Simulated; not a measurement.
# InSe: a test of stability by relaxation, part 2 of 2

Aim: for InSe, break the symmetry and see whether a relaxation comes back.

DFT PBEsol, scalar-relativistic, plane waves, PAW. Earlier steps stand in the parts before.

### Step 6. Relaxation of the disturbed structure

The input, input.yaml:

```yaml
crystal:
  lattice:
    - [-1.6051187059, 0.0, 4.2720903567]
    - [5.8749264499, -2.0552742528, -0.0052948695]
    - [0.0, 8.2210970111, 0.0]
  atoms:
    - { symbol: In, position: [0.0374822789, 0.7683503525, 0.9422096826] }
    - { symbol: In, position: [0.0206255895, 0.7748602833, 0.4435929764] }
    - { symbol: In, position: [0.9926632624, 0.2365428462, 0.5551747319] }
    - { symbol: In, position: [0.9492288692, 0.220246518, 0.0590226091] }
    - { symbol: Se, position: [0.6418975362, 0.3171888662, 0.828798615] }
    - { symbol: Se, position: [0.633076008, 0.301696021, 0.3259226068] }
    - { symbol: Se, position: [0.3415373998, 0.6810019188, 0.6668136212] }
    - { symbol: Se, position: [0.383489056, 0.700113194, 0.178465157] }
basis:
  ecutwfc: 420
kpoints:
  mp_grid: { grid: [6, 6, 4] }
hamiltonian:
  xc: pbesol
scf:
  occupations: { method: gaussian, width: 0.05 }
output:
  forces: true
  stress: true
  eigenvalues: true
relax:
  adjacent_minimum: "off"
  f_tol: 0.01
  max_steps: 80
  cell: { stress_tol: 0.1 }
```

Run with:

```bash
> dft run input.yaml --threads 2 --pin off --max-ram 5120MiB --backend cpu --events-out ev --progress --plain --runs-dir out
```

Standard output:

```text
Warning: RAYON_NUM_THREADS=2 ignored (pool sized by the plan → 2); use --threads N
Engine: dft, x86_64-unknown-linux-gnu
Pseudopotentials: kind: paw
Pseudopotential: In, paw, valence charge 13, recommended cutoff 420 eV (normal), In.paw
Pseudopotential: Se, paw, valence charge 16, recommended cutoff 420 eV (normal), Se.paw
Functional definition: PBEsol
  exchange = pbesol_x
  correlation = pbesol_c
Crystal: 8 atoms, lattice volume = 206.265 Å³
Basis set: ecut = 420 eV, 4067 PW (Γ), exchange–correlation on 64×90×120 points (8 copies of the dense FFT grid, shifted against one another)
Bands: 70, of which v1, the nominal top of the filled ones, is band 58 counted from 1 (57 counted from 0)
Symmetry: 1 space group operations
Space group: P1 (ITA 1), of the structure as read, at distance tolerance 5.9e-5 Å
k-points: 76 of 144 (time reversal used)
Non-local potential: In, projectors of the file, l = 0: 2, l = 1: 2, l = 2: 2, l = 3: 2
Non-local potential: Se, projectors of the file, l = 0: 2, l = 1: 2, l = 2: 3, l = 3: 1
PAW form: soft (Blöchl's): semilocal exchange-correlation on the pseudo side does not see the compensation charge
PAW frozen core: In, regenerated for the run's functional, and the local potential with it (the file was generated under x = pbe(κ = 0.804, μ = 0.2195149727645171), c = pbe(β = 0.06672455060314922))
PAW frozen core: Se, regenerated for the run's functional, and the local potential with it (the file was generated under x = pbe(κ = 0.804, μ = 0.2195149727645171), c = pbe(β = 0.06672455060314922))
PAW one-centre angular grid: In, 590 points (default); XC on 64 Gauss nodes
PAW one-centre angular grid: Se, 590 points (default); XC on 64 Gauss nodes
Initial density: superposition of atomic densities (neutral atoms: chi_scale 0, normalization atom), corrected by the library's trained network
Initial wavefunctions: pseudopotential atomic-orbital guess
Functional: x = pbesol(κ = 0.804, μ = 0.12345679012345678), c = pbesol(β = 0.046)
SCF iter   1: F=—  HF=-43802.083387 eV  |F-HF|=—  |Δ(HF+E_count)|=         —  Δρ=3.96e-3  dr2=4.46e-2  ethr=1.77e-3  ⟨swp⟩=6.1  Hψ=21044  notcnv=0  defer=35
preconditioner: auto → Resta (q_TF=auto, 2.479 Å⁻¹)  ε∞=3.6  [insulator: Δε(μ)=0.785 eV  Ē_g=13.907 eV  σ=0.050 eV  W_gap=1.00  n_scr=56 (ndim 8)  ℏωp=22.5 eV  f_vac=0.012  D(μ)=0.00/eV (n_scr^D=0)  ε∞_Penn≈3.6]
SCF iter   2: F=—  HF=-43802.070003 eV  |F-HF|=—  |Δ(HF+E_count)|=   1.34e-2  Δρ=1.50e-3  dr2=5.77e-3  ethr=3.84e-5  ⟨swp⟩=3.0  Hψ=10989  notcnv=0  defer=392
SCF iter   3: F=—  HF=-43802.068906 eV  |F-HF|=—  |Δ(HF+E_count)|=   1.10e-3  Δρ=4.50e-4  dr2=4.95e-4  ethr=4.97e-6  ⟨swp⟩=3.0  Hψ=7816  notcnv=0  defer=392
SCF iter   4: F=—  HF=-43802.068975 eV  |F-HF|=—  |Δ(HF+E_count)|=   6.88e-5  Δρ=1.50e-4  dr2=5.40e-5  ethr=4.26e-7  ⟨swp⟩=2.0  Hψ=5999  notcnv=0  defer=392
SCF iter   5: F=—  HF=-43802.069004 eV  |F-HF|=—  |Δ(HF+E_count)|=   2.90e-5  Δρ=3.66e-5  dr2=3.56e-6  ethr=4.65e-8  ⟨swp⟩=2.0  Hψ=8197  notcnv=0  defer=392
SCF iter   6: F=—  HF=-43802.069005 eV  |F-HF|=—  |Δ(HF+E_count)|=   1.13e-6  Δρ=1.35e-5  dr2=7.15e-7  ethr=3.07e-9  ⟨swp⟩=2.0  Hψ=8947  notcnv=0  defer=392
SCF iter   7: F=-43802.069005 eV  HF=-43802.069005 eV  |F-HF|=3.26e-8  |Δ(HF+E_count)|=   8.95e-9  Δρ=5.02e-6  dr2=7.28e-8  ethr=8.62e-11  ⟨swp⟩=8.1  Hψ=26580  notcnv=0
SCF 1 converged in 7 iterations: F = -43802.069005 eV  dr2 = 7.28e-8
relax step   1: F+E_penalty+E_count = -43802.06900514 eV  Δ(F+E_penalty+E_count) = +0.000e0 eV  max|allowed force component| = 8.749e-1 eV/Å  Δτ_max = 0.0000 Å  P = +0.321 GPa  Ω = 206.265 Å³  (7 SCF iters, dr2 threshold 1.00e-7 eV, accepted)
Crystal: 8 atoms, lattice volume = 205.315 Å³
Basis set: ecut = 420 eV, 4053 PW (Γ), exchange–correlation on 64×90×120 points (8 copies of the dense FFT grid, shifted against one another)
Initial density: handed on by an earlier stage of this run
Initial wavefunctions: those handed on with the density
iter 1 solved again at ethr=1.35e-4 eV; its pass at ethr=3.10e-3 eV (dr2=1.56e-1 eV) is discarded
SCF iter   1: F=—  HF=-43802.217490 eV  |F-HF|=—  |Δ(HF+E_count)|=         —  Δρ=1.03e-2  dr2=1.58e-1  ethr=1.35e-4  ⟨swp⟩=2.6  Hψ=21816  notcnv=0
preconditioner: auto → Resta (q_TF=auto, 2.481 Å⁻¹)  ε∞=3.6  [insulator: Δε(μ)=0.764 eV  Ē_g=13.956 eV  σ=0.050 eV  W_gap=1.00  n_scr=56 (ndim 8)  ℏωp=22.6 eV  f_vac=0.007  D(μ)=0.00/eV (n_scr^D=0)  ε∞_Penn≈3.6]
SCF iter   2: F=—  HF=-43802.166560 eV  |F-HF|=—  |Δ(HF+E_count)|=   5.09e-2  Δρ=4.56e-3  dr2=2.67e-2  ethr=1.35e-4  ⟨swp⟩=3.2  Hψ=10278  notcnv=0
SCF iter   3: F=—  HF=-43802.159215 eV  |F-HF|=—  |Δ(HF+E_count)|=   7.34e-3  Δρ=7.88e-4  dr2=1.37e-3  ethr=2.30e-5  ⟨swp⟩=2.0  Hψ=10642  notcnv=0
SCF iter   4: F=—  HF=-43802.159581 eV  |F-HF|=—  |Δ(HF+E_count)|=   3.66e-4  Δρ=2.86e-4  dr2=2.54e-4  ethr=1.18e-6  ⟨swp⟩=2.0  Hψ=9728  notcnv=0
SCF iter   5: F=—  HF=-43802.159520 eV  |F-HF|=—  |Δ(HF+E_count)|=   6.15e-5  Δρ=8.16e-5  dr2=2.00e-5  ethr=2.19e-7  ⟨swp⟩=2.0  Hψ=9728  notcnv=0
SCF iter   6: F=—  HF=-43802.159517 eV  |F-HF|=—  |Δ(HF+E_count)|=   2.36e-6  Δρ=2.79e-5  dr2=2.21e-6  ethr=1.72e-8  ⟨swp⟩=2.0  Hψ=9728  notcnv=0
SCF iter   7: F=-43802.159518 eV  HF=-43802.159518 eV  |F-HF|=2.44e-7  |Δ(HF+E_count)|=   1.08e-6  Δρ=1.06e-5  dr2=3.56e-7  ethr=6.90e-10  ⟨swp⟩=6.1  Hψ=23019  notcnv=0
SCF 2 converged in 7 iterations: F = -43802.159518 eV  dr2 = 3.56e-7
relax step   2: F+E_penalty+E_count = -43802.15951800 eV  Δ(F+E_penalty+E_count) = -9.051e-2 eV  max|allowed force component| = 5.129e-1 eV/Å  Δτ_max = 0.1937 Å  P = +0.393 GPa  Ω = 205.315 Å³  energy of the carried Pulay correction = +1.916e-4 eV  (7 SCF iters, dr2 threshold 8.00e-7 eV, accepted)
Crystal: 8 atoms, lattice volume = 210.549 Å³
Basis set: ecut = 420 eV, 4131 PW (Γ), exchange–correlation on 64×90×120 points (8 copies of the dense FFT grid, shifted against one another)
iter 1 solved again at ethr=1.78e-4 eV; its pass at ethr=3.10e-3 eV (dr2=2.06e-1 eV) is discarded
SCF iter   1: F=—  HF=-43802.281348 eV  |F-HF|=—  |Δ(HF+E_count)|=         —  Δρ=1.11e-2  dr2=2.08e-1  ethr=1.78e-4  ⟨swp⟩=2.5  Hψ=24391  notcnv=0
preconditioner: auto → Resta (q_TF=auto, 2.470 Å⁻¹)  ε∞=3.6  [insulator: Δε(μ)=0.794 eV  Ē_g=13.891 eV  σ=0.050 eV  W_gap=1.00  n_scr=56 (ndim 8)  ℏωp=22.3 eV  f_vac=0.010  D(μ)=0.00/eV (n_scr^D=0)  ε∞_Penn≈3.6]
SCF iter   2: F=—  HF=-43802.213748 eV  |F-HF|=—  |Δ(HF+E_count)|=   6.76e-2  Δρ=4.54e-3  dr2=2.74e-2  ethr=1.78e-4  ⟨swp⟩=3.1  Hψ=9268  notcnv=0
SCF iter   3: F=—  HF=-43802.206489 eV  |F-HF|=—  |Δ(HF+E_count)|=   7.26e-3  Δρ=9.20e-4  dr2=1.36e-3  ethr=2.36e-5  ⟨swp⟩=2.1  Hψ=10044  notcnv=0  defer=5
SCF iter   4: F=—  HF=-43802.207007 eV  |F-HF|=—  |Δ(HF+E_count)|=   5.19e-4  Δρ=2.42e-4  dr2=1.73e-4  ethr=1.17e-6  ⟨swp⟩=2.0  Hψ=9589  notcnv=0  defer=5
SCF iter   5: F=—  HF=-43802.206923 eV  |F-HF|=—  |Δ(HF+E_count)|=   8.50e-5  Δρ=8.27e-5  dr2=1.69e-5  ethr=1.49e-7  ⟨swp⟩=2.0  Hψ=9581  notcnv=0  defer=5
SCF iter   6: F=—  HF=-43802.206921 eV  |F-HF|=—  |Δ(HF+E_count)|=   1.52e-6  Δρ=2.38e-5  dr2=1.46e-6  ethr=1.46e-8  ⟨swp⟩=2.0  Hψ=9268  notcnv=0  defer=5
SCF iter   7: F=-43802.206922 eV  HF=-43802.206922 eV  |F-HF|=2.05e-7  |Δ(HF+E_count)|=   7.67e-7  Δρ=9.10e-6  dr2=2.96e-7  ethr=6.90e-10  ⟨swp⟩=6.0  Hψ=23142  notcnv=0
SCF 3 converged in 7 iterations: F = -43802.206922 eV  dr2 = 2.96e-7
relax step   3: F+E_penalty+E_count = -43802.20692156 eV  Δ(F+E_penalty+E_count) = -4.740e-2 eV  max|allowed force component| = 1.408e-1 eV/Å  Δτ_max = 0.2000 Å  P = -0.465 GPa  Ω = 210.549 Å³  energy of the carried Pulay correction = -8.458e-4 eV  (7 SCF iters, dr2 threshold 8.00e-7 eV, accepted)
[... 10 lines left out ...]
relax step   4: F+E_penalty+E_count = -43802.22659335 eV  Δ(F+E_penalty+E_count) = -1.967e-2 eV  max|allowed force component| = 1.363e-2 eV/Å  Δτ_max = 0.0965 Å  P = +0.020 GPa  Ω = 206.813 Å³  energy of the carried Pulay correction = -1.098e-4 eV  (6 SCF iters, dr2 threshold 8.00e-7 eV, accepted)
[... 12 lines left out ...]
relax step   5: F+E_penalty+E_count = -43802.22719083 eV  Δ(F+E_penalty+E_count) = -5.975e-4 eV  max|allowed force component| = 1.136e-2 eV/Å  Δτ_max = 0.0202 Å  P = -0.019 GPa  Ω = 206.431 Å³  energy of the carried Pulay correction = -3.323e-5 eV  (7 SCF iters, dr2 threshold 1.16e-8 eV, accepted)
[... 11 lines left out ...]
relax step   6: F+E_penalty+E_count = -43802.22734315 eV  Δ(F+E_penalty+E_count) = -1.523e-4 eV  max|allowed force component| = 1.723e-3 eV/Å  Δτ_max = 0.0029 Å  P = -0.002 GPa  Ω = 206.276 Å³  energy of the carried Pulay correction = -2.263e-6 eV  (6 SCF iters, dr2 threshold 8.07e-9 eV, accepted)
Initial wavefunctions: pseudopotential atomic-orbital guess (no wavefunctions were taken with the density)
iter 1 solved again at ethr=1.17e-7 eV; its pass at ethr=3.10e-3 eV (dr2=1.35e-4 eV) is discarded
SCF iter   1: F=—  HF=-43802.227323 eV  |F-HF|=—  |Δ(HF+E_count)|=         —  Δρ=5.22e-5  dr2=1.16e-7  ethr=1.17e-7  ⟨swp⟩=3.0  Hψ=35762  notcnv=0
preconditioner: auto → Resta (q_TF=auto, 2.479 Å⁻¹)  ε∞=3.6  [insulator: Δε(μ)=0.814 eV  Ē_g=13.927 eV  σ=0.050 eV  W_gap=1.00  n_scr=56 (ndim 8)  ℏωp=22.5 eV  f_vac=0.007  D(μ)=0.00/eV (n_scr^D=0)  ε∞_Penn≈3.6]
SCF iter   2: F=—  HF=-43802.227338 eV  |F-HF|=—  |Δ(HF+E_count)|=   1.45e-5  Δρ=2.64e-5  dr2=2.98e-8  ethr=1.00e-10  ⟨swp⟩=1.9  Hψ=6611  notcnv=0
SCF iter   3: F=—  HF=-43802.227344 eV  |F-HF|=—  |Δ(HF+E_count)|=   6.35e-6  Δρ=2.82e-7  dr2=1.54e-10  ethr=1.00e-12  ⟨swp⟩=5.1  Hψ=25103  notcnv=0
SCF iter   4: F=-43802.227344 eV  HF=-43802.227344 eV  |F-HF|=1.46e-11  |Δ(HF+E_count)|=  1.67e-10  Δρ=1.10e-7  dr2=2.13e-11  ethr=1.00e-12  ⟨swp⟩=4.0  Hψ=18829  notcnv=0
SCF 7 converged in 4 iterations: F = -43802.227344 eV  dr2 = 2.13e-11
relax step   7: F+E_penalty+E_count = -43802.22734404 eV  Δ(F+E_penalty+E_count) = -8.920e-7 eV  max|allowed force component| = 1.726e-3 eV/Å  Δτ_max = 0.0000 Å  P = -0.002 GPa  Ω = 206.276 Å³  stress off target by 1.10e-2 GPa  SCF on the basis re-selected at this cell (its energy is not comparable with the rows above)  (4 SCF iters)
basis re-selected at this cell: Δ(F+E_penalty+E_count) = -8.920e-7 eV, ΔP = -0.000 GPa vs the last step (what re-selecting the basis moved, of the pressure what is left beyond the Pulay correction that the steps carried, after the strain that the cell walked since its last selection, with what the two solves' SCF thresholds leave and, on support functions, any second-order correction that the steps lacked; it is no measure of the basis error at this ecutwfc). This SCF's stress stands 1.10e-2 GPa from its target on what of the cell is left free (relax.cell.stress_tol is 1.00e-1 GPa) and its largest allowed force component is 1.73e-3 eV/Å (relax.f_tol is 1.00e-2 eV/Å): within both
SCF converged after 4 iterations
Free energy (F): -43802.227344 eV
Harris-Foulkes:  -43802.227344 eV  (|F-HF|=1.46e-11)
Internal energy: -43802.227344 eV  (E = F + TS)
E sigma→0 (E₀):  -43802.227344 eV
Fermi energy:    8.939932 eV
--- Per-component energies (eV) ---
  E_band       = -1656.024070
  E_kinetic    = 1446.291663
  E_local      = -14498.857154  (includes V_loc(G=0)·N_el)
  E_nonlocal   = -896.535381
  E_hartree    = 6712.121648
  E_xc         = -1267.201889
  E_vxc        = -791.806272  (∫ρ·V_xc dr)
  E_paw        = -23807.247479  (= ΣΔE_a)
  E_vpaw       = -339.357529  (= ΣTr[D̂ρ^β])
  E_aug_tail   = -0.002317  (compensation charges beyond the density's cutoff)
  E_ewald      = -11495.773847
  E_core_change = 4.977412  (= ΣΔE_core)
  E_smearing   = -0.000000  (= −TS)
  E_closure    = 0.000000  (closes the sum)
  Σ components = -43802.227344   (vs F -43802.227344, Δ=0.00e0)
--- Forces (eV/Å), atoms counted from 1 ---
  atom   1  In     0.00172566    -0.00071442     0.00008911
  atom   2  In     0.00136198     0.00030710    -0.00026517
  atom   3  In    -0.00138629    -0.00007662     0.00042788
  atom   4  In    -0.00171722     0.00045218    -0.00025740
  atom   5  Se     0.00034742     0.00096628    -0.00065391
  atom   6  Se     0.00043274     0.00026340    -0.00056370
  atom   7  Se    -0.00020709    -0.00041553     0.00043555
  atom   8  Se    -0.00055719    -0.00078238     0.00078764
  max |Σ_I F_I| component: 2.20e-8 eV/Å
--- Stress (GPa, compression-positive) ---
       -0.003134       0.008232      -0.005384
        0.008232       0.000733      -0.002088
       -0.005384      -0.002088      -0.003367
  P = ⅓ Tr σ = -0.0019 GPa (-0.019 kbar)
--- Band table (eV; the first three rows and the last of 76) ---
  k-point 0: bands = ["-38.7561", "-38.7560", "-38.7552", "-38.7549", "-38.7541", "-38.7538", "-38.7538", "-38.7535", "-38.7363", "-38.7361", "-38.7360", "-38.7358", "-38.7301", "-38.7299", "-38.7297", "-38.7295", "-38.7231", "-38.7230", "-38.7228", "-38.7227", "-6.0904", "-6.0632", "-6.0247", "-5.9852", "-5.8792", "-5.7989", "-5.7544", "-5.7376", "-5.7124", "-5.7010", "-5.6960", "-5.6897", "-5.6597", "-5.6376", "-5.6168", "-5.5896", "-5.5698", "-5.5477", "-5.4261", "-5.3862", "-5.0681", "-3.8445", "-3.5002", "-3.0603", "1.9750", "3.0355", "3.8632", "4.2912", "4.8018", "5.8812", "6.0218", "6.1525", "6.4063", "6.6628", "6.8404", "7.0123", "7.0253", "7.3687", "10.0875", "10.9635", "11.1425", "11.7324", "11.8929", "11.9280", "12.3976", "12.8575", "13.4984", "13.7114", "13.9519", "13.9591"]
  k-point 1: bands = ["-38.7561", "-38.7560", "-38.7552", "-38.7550", "-38.7541", "-38.7538", "-38.7538", "-38.7535", "-38.7363", "-38.7361", "-38.7360", "-38.7358", "-38.7301", "-38.7299", "-38.7297", "-38.7295", "-38.7231", "-38.7230", "-38.7228", "-38.7227", "-6.0854", "-6.0651", "-6.0098", "-5.9811", "-5.8900", "-5.8124", "-5.7814", "-5.7266", "-5.7156", "-5.7055", "-5.6941", "-5.6840", "-5.6691", "-5.6461", "-5.6108", "-5.5894", "-5.5660", "-5.5513", "-5.4192", "-5.3912", "-4.9278", "-4.1510", "-3.3072", "-3.0769", "2.2352", "3.2190", "3.6376", "4.1501", "4.6322", "5.5388", "5.8592", "6.1976", "6.3775", "6.7478", "6.8998", "7.0559", "7.2021", "7.6050", "10.3016", "10.4453", "10.9690", "11.6316", "11.9737", "12.1959", "12.9534", "12.9712", "13.3480", "13.8360", "14.1778", "14.5394"]
  k-point 2: bands = ["-38.7561", "-38.7560", "-38.7551", "-38.7550", "-38.7541", "-38.7538", "-38.7537", "-38.7535", "-38.7363", "-38.7361", "-38.7360", "-38.7358", "-38.7301", "-38.7299", "-38.7297", "-38.7295", "-38.7231", "-38.7230", "-38.7228", "-38.7227", "-6.0741", "-6.0740", "-5.9816", "-5.9816", "-5.8830", "-5.8829", "-5.7476", "-5.7476", "-5.7084", "-5.7084", "-5.6881", "-5.6880", "-5.6643", "-5.6643", "-5.5987", "-5.5987", "-5.5588", "-5.5588", "-5.4043", "-5.4042", "-4.5841", "-4.5840", "-3.1445", "-3.1443", "2.9087", "2.9087", "3.6853", "3.6855", "4.9094", "4.9097", "5.9434", "5.9437", "6.6986", "6.6987", "6.9108", "6.9113", "7.6266", "7.6269", "10.4398", "10.4398", "11.0741", "11.0744", "11.7925", "11.7927", "13.8302", "13.8304", "14.1572", "14.1575", "14.3224", "14.3225"]
  k-point 75: bands = ["-38.7562", "-38.7561", "-38.7550", "-38.7549", "-38.7542", "-38.7541", "-38.7535", "-38.7534", "-38.7363", "-38.7362", "-38.7359", "-38.7358", "-38.7300", "-38.7299", "-38.7297", "-38.7296", "-38.7230", "-38.7230", "-38.7227", "-38.7226", "-6.1107", "-6.1105", "-5.9530", "-5.9530", "-5.9043", "-5.9042", "-5.8012", "-5.8012", "-5.7390", "-5.7389", "-5.6702", "-5.6702", "-5.6606", "-5.6605", "-5.5997", "-5.5997", "-5.5354", "-5.5354", "-5.4043", "-5.4043", "-4.0081", "-4.0080", "-3.3779", "-3.3778", "2.4858", "2.4859", "3.4646", "3.4647", "4.6220", "4.6220", "5.0603", "5.0605", "6.5013", "6.5014", "7.4374", "7.4375", "7.6107", "7.6108", "10.1428", "10.1429", "11.9529", "11.9530", "12.3232", "12.3235", "13.3363", "13.3365", "14.3929", "14.3931", "14.4892", "14.4898"]
--- Relaxed structure (6 steps of the walk, 6 accepted, 1 SCFs on fresh bases) ---
  F+E_penalty+E_count = -43802.22734404 eV   max|allowed force component| = 1.726e-3 eV/Å   (the final SCF, on the basis selected at the relaxed cell)
  cell:  # Å, volume = 206.2763 Å³
    - [-1.6045389966551917, 4.754975414284564e-5, 4.271937409632878]
    - [5.8750786740283765, -2.056737494686516, -0.004463152770204316]
    - [-0.0017723031143723718, 8.221885394632501, -0.0005743899437644667]
  atoms:
    - { symbol: In, position: [0.028922257195988035, 0.7715249220121236, 0.9429647126927226] }
    - { symbol: In, position: [0.028948255965777634, 0.7715383813861387, 0.4429571191523649] }
    - { symbol: In, position: [0.9710283878594829, 0.2284546832258148, 0.5570412760240274] }
    - { symbol: In, position: [0.9711011903554707, 0.22848243257350973, 0.05703755712035319] }
    - { symbol: Se, position: [0.6374712638238015, 0.3093745427226898, 0.8272999883085905] }
    - { symbol: Se, position: [0.6374887331496422, 0.3093827619990857, 0.3272975008072623] }
    - { symbol: Se, position: [0.36251052845630977, 0.6906041671196556, 0.6726966721714558] }
    - { symbol: Se, position: [0.3625293831935268, 0.6906381089609817, 0.172705173723223] }
```

Wall time 11 min (2 threads of Intel Xeon at 2.50GHz (Skylake/Cascade Lake), shared host); peak memory 1 GiB.

Step by step:

| step | E - E(step 1) (eV/cell) | largest force component (eV/Å) | pressure (GPa) | volume (Å³) |
| --- | --- | --- | --- | --- |
| 1 | 0.0000 | 0.8749 | 0.32 | 206.26 |
| 2 | -0.0905 | 0.5129 | 0.39 | 205.31 |
| 3 | -0.1379 | 0.1408 | -0.46 | 210.55 |
| 4 | -0.1576 | 0.0136 | 0.02 | 206.81 |
| 5 | -0.1582 | 0.0114 | -0.02 | 206.43 |
| 6 | -0.1583 | 0.0017 | 0.00 | 206.28 |
| 7 | -0.1583 | 0.0017 | 0.00 | 206.28 |

Step 1 is the start. Step 7 repeats the geometry before it on a plane-wave basis chosen anew for that cell, so its energy need not be comparable with the rows above.

|  | before | after | change |
| --- | --- | --- | --- |
| a (Å) | 4.564 | 4.563 | 0.0 % |
| b (Å) | 6.224 | 6.225 | 0.0 % |
| c (Å) | 8.221 | 8.222 | 0.0 % |
| α (°) | 109.28 | 109.31 | 0.0 % |
| γ (°) | 109.44 | 109.42 | 0.0 % |
| volume (Å³/atom) | 25.78 | 25.78 | 0.0 % |
| shortest distance (Å) | 2.534 | 2.673 | +5.5 % |
| space group (0.01 Å) | P1 | C2/m | changed |

### Step 7. What came out

The summary covers parts 1 to 2. Changes of volume or cell count from the first structure of part 1.

```
                                                                                                               quantity                                                         value
                                                                                                cost of the disturbance                                                 19.8 meV/atom
                                                                              end of the relaxation, from the reference                                                 +0.0 meV/atom
                                                                                                      final space group                       C2/m (tolerance 0.05 Å; reference C2/m)
                                                                                                          volume change                                                       +0.01 %
step 3, run with mp_grid.grid [5, 5, 3], occupations.method methfessel_paxton, occupations.width 0.005 (against step 2)  +0.2 meV/atom; the gap on the mesh goes from 0.82 to 0.79 eV
```

What this shows: It comes back to the reference (within 1.5 meV/atom), so the structure resists this disturbance.

Spin-orbit coupling is left out, though the cell holds In; it can move the gap.
